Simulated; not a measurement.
# CaF2: a listed cell, distorted in several ways

Aim: see how energy, forces, stress and gap of CaF2 answer to further strains and shifts, swapped elements, distortions that keep the symmetry, other functionals. Nothing is relaxed unless a step says so.

Program: an electronic-structure code. Level of theory: DFT PBEsol, scalar-relativistic, plane waves, PAW. These are calculated values, not measurements.

## 1. Starting point

The structure is tetragonal, space group P4/mmm (No. 123). The conventional cell has a = 3.750 Å, b = 3.750 Å, c = 3.023 Å, α = 90.00°, β = 90.00°, γ = 90.00°. Around Ca (site symmetry 4/mmm) lie 8 F at 2.41 Å. F (site symmetry mmm) has 4 Ca at 2.41 Å as nearest neighbours.

As a file:

```cif
data_structure
_symmetry_space_group_name_H-M 'P4/mmm'
_symmetry_Int_Tables_number 123
_cell_length_a 3.7496
_cell_length_b 3.7496
_cell_length_c 3.0229
_cell_angle_alpha 90.000
_cell_angle_beta 90.000
_cell_angle_gamma 90.000
_cell_volume 42.50
loop_
_atom_site_label
_atom_site_type_symbol
_atom_site_symmetry_multiplicity
_atom_site_Wyckoff_symbol
_atom_site_fract_x
_atom_site_fract_y
_atom_site_fract_z
_atom_site_occupancy
Ca1 Ca 1 b 0.00000 0.00000 0.50000 1
F1 F 2 f 0.00000 0.50000 0.00000 1
```

The structure comes from the Materials Project (structure only).

## 2. Functional and cell changed: r2SCAN

What differs from the listed cell: strain xx, yy, zz, yz, xz, xy = -1.6, -1.6, -0.1, +0.0, +0.0, +0.0 %.

input.yaml

```yaml
crystal:
  lattice:
    - [3.6886799345, 0.0, 0.0]
    - [0.0, 3.6886799345, 0.0]
    - [0.0, 0.0, 3.0191456114]
  atoms:
    - { symbol: Ca, position: [0.0, 0.0, 0.5] }
    - { symbol: F, position: [0.0, 0.5, 0.0] }
    - { symbol: F, position: [0.5, 0.0, 0.0] }
basis:
  ecutwfc: 500
kpoints:
  mp_grid: { grid: [6, 6, 8] }
hamiltonian:
  xc: r2scan
scf:
  occupations: { method: gaussian, width: 0.02 }
output:
  forces: true
  stress: true
  eigenvalues: true
```

Command:

```bash
$ dft run input.yaml --threads 1 --pin off --max-ram 1331MiB --backend cpu --events-out ev --progress --plain --runs-dir out
```

Output, shortened:

```text
Warning: RAYON_NUM_THREADS=1 ignored (pool sized by the plan → 1); use --threads N
[...]
Pseudopotentials: kind: paw
Pseudopotential: Ca, paw, valence charge 10, recommended cutoff 500 eV (meta_gga), Ca.paw
Pseudopotential: F, paw, valence charge 7, recommended cutoff 500 eV (meta_gga), F.paw
Functional definition: r2SCAN
[...]
Crystal: 3 atoms, lattice volume = 41.080 Å³
Basis set: ecut = 500 eV, 1035 PW (Γ), exchange–correlation on 108×108×96 points (64 copies of the dense FFT grid, shifted against one another)
Bands: 16, of which v1, the nominal top of the filled ones, is band 12 counted from 1 (11 counted from 0)
Symmetry: 16 space group operations
Space group: P4/mmm (ITA 123), of the structure as read, at distance tolerance 3.5e-5 Å
k-points: 50 of 288
[...]
SCF iter   1: F=—  HF=-3447.299485 eV  |F-HF|=—  |Δ(HF+E_count)|=         —  Δρ=1.07e-2  dr2=4.75e-2  dr2_τ=6.94e-2  ethr=1.77e-3  ⟨swp⟩=7.5  Hψ=5214  notcnv=0
[...]
SCF iter   6: F=-3447.365963 eV  HF=-3447.365963 eV  |F-HF|=3.73e-10  |Δ(HF+E_count)|=   1.69e-7  Δρ=3.38e-6  dr2=2.02e-9  dr2_τ=6.03e-10  ethr=4.17e-10  ⟨swp⟩=5.0  Hψ=3588  notcnv=0
[...]
SCF converged after 6 iterations
Free energy (F): -3447.365963 eV
[...]
E sigma→0 (E₀):  -3447.365963 eV
Fermi energy:    6.380188 eV
[...]
--- Forces (eV/Å), atoms counted from 1 ---
  atom   1  Ca    -0.00000000     0.00000000     0.00000000
  atom   2  F      0.00000000     0.00000000     0.00000000
  atom   3  F     -0.00000000     0.00000000     0.00000000
[...]
--- Stress (GPa, compression-positive) ---
        0.283878       0.000000       0.000000
        0.000000       0.283878       0.000000
        0.000000       0.000000      -2.918883
  P = ⅓ Tr σ = -0.7837 GPa (-7.837 kbar)
--- Band table (eV; the first three rows and the last of 50) ---
  k-point 0: bands = ["-35.1861", "-18.3187", "-17.6262", "-15.2603", "-15.2603", "-14.9951", "1.0615", "1.0615", "1.9252", "2.3324", "2.8914", "2.8914", "9.2583", "10.9891", "11.9875", "12.7235"]
[...]
```

It took 8 s on 1 thread of an x86-64 CPU, shared host; peak memory 0.41 GiB.

## 3. One element swapped, cell strained: F → Br, first probe

What differs from the listed cell: Br takes all sites of F, and lengths are scaled by 1.261 as a first guess of the size; strain xx, yy, zz, yz, xz, xy = +0.1, +0.1, -5.9, +0.0, +0.0, +0.0 %.

input.yaml

```yaml
crystal:
  lattice:
    - [4.7313022355, 0.0, 0.0]
    - [0.0, 4.7313022355, 0.0]
    - [0.0, 0.0, 3.5857051609]
  atoms:
    - { symbol: Ca, position: [0.0, 0.0, 0.5] }
    - { symbol: Br, position: [0.0, 0.5, 0.0] }
    - { symbol: Br, position: [0.5, 0.0, 0.0] }
basis:
  ecutwfc: 420
kpoints:
  mp_grid: { grid: [4, 4, 6] }
hamiltonian:
  xc: pbesol
scf:
  occupations: { method: gaussian, width: 0.1 }
output:
  forces: true
  stress: true
  eigenvalues: true
```

Command:

```bash
$ dft run input.yaml --threads 1 --pin off --max-ram 1331MiB --backend cpu --events-out ev --progress --plain --runs-dir out
```

Output, shortened:

```text
Warning: RAYON_NUM_THREADS=1 ignored (pool sized by the plan → 1); use --threads N
[...]
[... 1 set-up line as earlier in the session ...]
Pseudopotential: Ca, paw, valence charge 10, recommended cutoff 420 eV (normal), Ca.paw
Pseudopotential: Br, paw, valence charge 7, recommended cutoff 420 eV (normal), Br.paw
Functional definition: PBEsol
[...]
Crystal: 3 atoms, lattice volume = 80.267 Å³
Basis set: ecut = 420 eV, 1547 PW (Γ), exchange–correlation on 64×64×48 points (8 copies of the dense FFT grid, shifted against one another)
Bands: 16, of which v1, the nominal top of the filled ones, is band 12 counted from 1 (11 counted from 0)
[... 1 set-up line as earlier in the session ...]
Space group: P4/mmm (ITA 123), of the structure as read, at distance tolerance 4.3e-5 Å
k-points: 24 of 96
[...]
SCF iter   1: F=—  HF=-7272.070777 eV  |F-HF|=—  |Δ(HF+E_count)|=         —  Δρ=2.55e-3  dr2=5.45e-3  ethr=1.77e-3  ⟨swp⟩=7.7  Hψ=2552  notcnv=0
[...]
SCF iter   7: F=-7272.070835 eV  HF=-7272.070835 eV  |F-HF|=2.29e-9  |Δ(HF+E_count)|=   2.88e-7  Δρ=1.17e-6  dr2=9.63e-10  ethr=4.17e-10  ⟨swp⟩=6.6  Hψ=1894  notcnv=0
[...]
SCF converged after 7 iterations
Free energy (F): -7272.070835 eV
[...]
E sigma→0 (E₀):  -7272.070835 eV
Fermi energy:    6.234036 eV
[...]
--- Forces (eV/Å), atoms counted from 1 ---
  atom   1  Ca    -0.00000000     0.00000000     0.00000000
  atom   2  Br     0.00000000     0.00000000     0.00000000
  atom   3  Br     0.00000000     0.00000000     0.00000000
[...]
--- Stress (GPa, compression-positive) ---
        4.134954       0.000000       0.000000
        0.000000       4.134954       0.000000
        0.000000       0.000000       3.587195
  P = ⅓ Tr σ = 3.9524 GPa (39.524 kbar)
--- Band table (eV; the first three rows and the last of 24) ---
  k-point 0: bands = ["-35.0522", "-16.1363", "-16.1363", "-16.1062", "-9.6556", "-8.5459", "1.6042", "1.6042", "3.6994", "4.5583", "4.5583", "4.5982", "6.7980", "8.9520", "9.0546", "9.5974"]
[...]
```

Run time: 3.8 s. Hardware: 1 thread of an x86-64 CPU, shared host; peak memory 0.34 GiB.

## 4. Substitution of an element, cell strained: F → Br

input.yaml, as its differences from that of step 3:

```diff
@@ -12,3 +12,3 @@
 kpoints:
-  mp_grid: { grid: [4, 4, 6] }
+  mp_grid: { grid: [6, 6, 8] }
 hamiltonian:
@@ -16,3 +16,3 @@
 scf:
-  occupations: { method: gaussian, width: 0.1 }
+  occupations: { method: gaussian, width: 0.02 }
 output:
@@ -21 +21,2 @@
   eigenvalues: true
+  populations: true
```

Command:

```bash
$ dft run input.yaml --threads 1 --pin off --max-ram 1331MiB --backend cpu --events-out ev --progress --plain --runs-dir out
```

Output, shortened:

```text
Warning: RAYON_NUM_THREADS=1 ignored (pool sized by the plan → 1); use --threads N
[...]
[... 4 set-up lines as earlier in the session ...]
[...]
Crystal: 3 atoms, lattice volume = 80.267 Å³
Basis set: ecut = 420 eV, 1547 PW (Γ), exchange–correlation on 64×64×48 points (8 copies of the dense FFT grid, shifted against one another)
Bands: 16, of which v1, the nominal top of the filled ones, is band 12 counted from 1 (11 counted from 0)
[... 2 set-up lines as earlier in the session ...]
k-points: 50 of 288
[...]
SCF iter   1: F=—  HF=-7272.072132 eV  |F-HF|=—  |Δ(HF+E_count)|=         —  Δρ=2.58e-3  dr2=5.56e-3  ethr=1.77e-3  ⟨swp⟩=8.6  Hψ=5618  notcnv=0
[...]
SCF converged after 6 iterations
Free energy (F): -7272.072163 eV
[...]
E sigma→0 (E₀):  -7272.072163 eV
Fermi energy:    6.233836 eV
[...]
--- Forces (eV/Å), atoms counted from 1 ---
  atom   1  Ca    -0.00000000     0.00000000     0.00000000
  atom   2  Br     0.00000000     0.00000000     0.00000000
  atom   3  Br    -0.00000000     0.00000000     0.00000000
[...]
--- Stress (GPa, compression-positive) ---
        4.128001       0.000000       0.000000
        0.000000       4.128001       0.000000
        0.000000       0.000000       3.567592
  P = ⅓ Tr σ = 3.9412 GPa (39.412 kbar)
--- Band table (eV; the first three rows and the last of 50) ---
  k-point 0: bands = ["-35.0509", "-16.1351", "-16.1351", "-16.1049", "-9.6565", "-8.5468", "1.6037", "1.6037", "3.6987", "4.5575", "4.5575", "4.5974", "6.7985", "8.9521", "9.0551", "9.5979"]
[...]
--- Löwdin populations: 3 sites ---
  site symbol       q [e]
     0     Ca      8.4335
     1     Br      7.6357
     2     Br      7.6357
  spilling = 0.012297 (of n_electrons = 24.000000)
```

It took 8.4 s on 1 thread of an x86-64 CPU, shared host; peak memory 0.36 GiB.

Per atom:

```
atom  Löwdin electrons
 Ca1              8.43
 Br2              7.64
 Br3              7.64
```

The Löwdin counts miss 0.30 of the 24 electrons, which the atomic orbitals do not span, so they are no charges.

## 5. Substitution of an element, cell strained: Ca → Be, first probe

Against the listed cell: Be takes all sites of Ca, and lengths are scaled by 0.834 as a first guess of the size; strain xx, yy, zz, yz, xz, xy = -1.4, -1.4, -1.4, +0.0, +0.0, +0.0 %.

input.yaml

```yaml
crystal:
  lattice:
    - [3.0860873506, 0.0, 0.0]
    - [0.0, 3.0860873506, 0.0]
    - [0.0, 0.0, 2.4879939491]
  atoms:
    - { symbol: Be, position: [0.0, 0.0, 0.5] }
    - { symbol: F, position: [0.0, 0.5, 0.0] }
    - { symbol: F, position: [0.5, 0.0, 0.0] }
basis:
  ecutwfc: 420
kpoints:
  mp_grid: { grid: [6, 6, 8] }
hamiltonian:
  xc: pbesol
scf:
  occupations: { method: gaussian, width: 0.1 }
output:
  forces: true
  stress: true
  eigenvalues: true
```

Command:

```bash
$ dft run input.yaml --threads 1 --pin off --max-ram 1331MiB --backend cpu --events-out ev --progress --plain --runs-dir out
```

Output, shortened:

```text
Warning: RAYON_NUM_THREADS=1 ignored (pool sized by the plan → 1); use --threads N
[...]
[... 1 set-up line as earlier in the session ...]
Pseudopotential: Be, paw, valence charge 2, recommended cutoff 420 eV (normal), Be.paw
Pseudopotential: F, paw, valence charge 7, recommended cutoff 420 eV (normal), F.paw
[... 1 set-up line as earlier in the session ...]
[...]
Crystal: 3 atoms, lattice volume = 23.695 Å³
Basis set: ecut = 420 eV, 473 PW (Γ), exchange–correlation on 48×48×36 points (8 copies of the dense FFT grid, shifted against one another)
Bands: 12, of which v1, the nominal top of the filled ones, is band 8 counted from 1 (7 counted from 0)
[... 1 set-up line as earlier in the session ...]
Space group: P4/mmm (ITA 123), of the structure as read, at distance tolerance 2.9e-5 Å
k-points: 50 of 288
[...]
SCF iter   1: F=—  HF=-1691.924742 eV  |F-HF|=—  |Δ(HF+E_count)|=         —  Δρ=1.44e-2  dr2=3.00e-2  ethr=1.77e-3  ⟨swp⟩=5.5  Hψ=3644  notcnv=0
[...]
SCF iter   6: F=-1691.914534 eV  HF=-1691.914534 eV  |F-HF|=4.33e-10  |Δ(HF+E_count)|=   6.54e-8  Δρ=1.33e-6  dr2=1.43e-10  ethr=6.25e-10  ⟨swp⟩=5.1  Hψ=2707  notcnv=0
[...]
SCF converged after 6 iterations
Free energy (F): -1691.914534 eV
[...]
E sigma→0 (E₀):  -1691.914534 eV
Fermi energy:    7.272919 eV
[...]
--- Forces (eV/Å), atoms counted from 1 ---
  atom   1  Be    -0.00000000     0.00000000     0.00000000
  atom   2  F      0.00000000     0.00000000     0.00000000
  atom   3  F     -0.00000000     0.00000000     0.00000000
[...]
--- Stress (GPa, compression-positive) ---
       15.117765       0.000000       0.000000
        0.000000      15.117765       0.000000
        0.000000       0.000000     -25.985865
  P = ⅓ Tr σ = 1.4166 GPa (14.166 kbar)
--- Band table (eV; the first three rows and the last of 50) ---
  k-point 0: bands = ["-18.7520", "-15.7469", "-0.8001", "-0.8001", "1.7660", "3.6008", "4.0452", "4.0452", "9.2472", "16.1260", "18.0339", "18.0339"]
[...]
```

Wall time 2.4 s (1 thread of an x86-64 CPU, shared host); peak memory 0.29 GiB.

(Continued in part 2 of 2.)
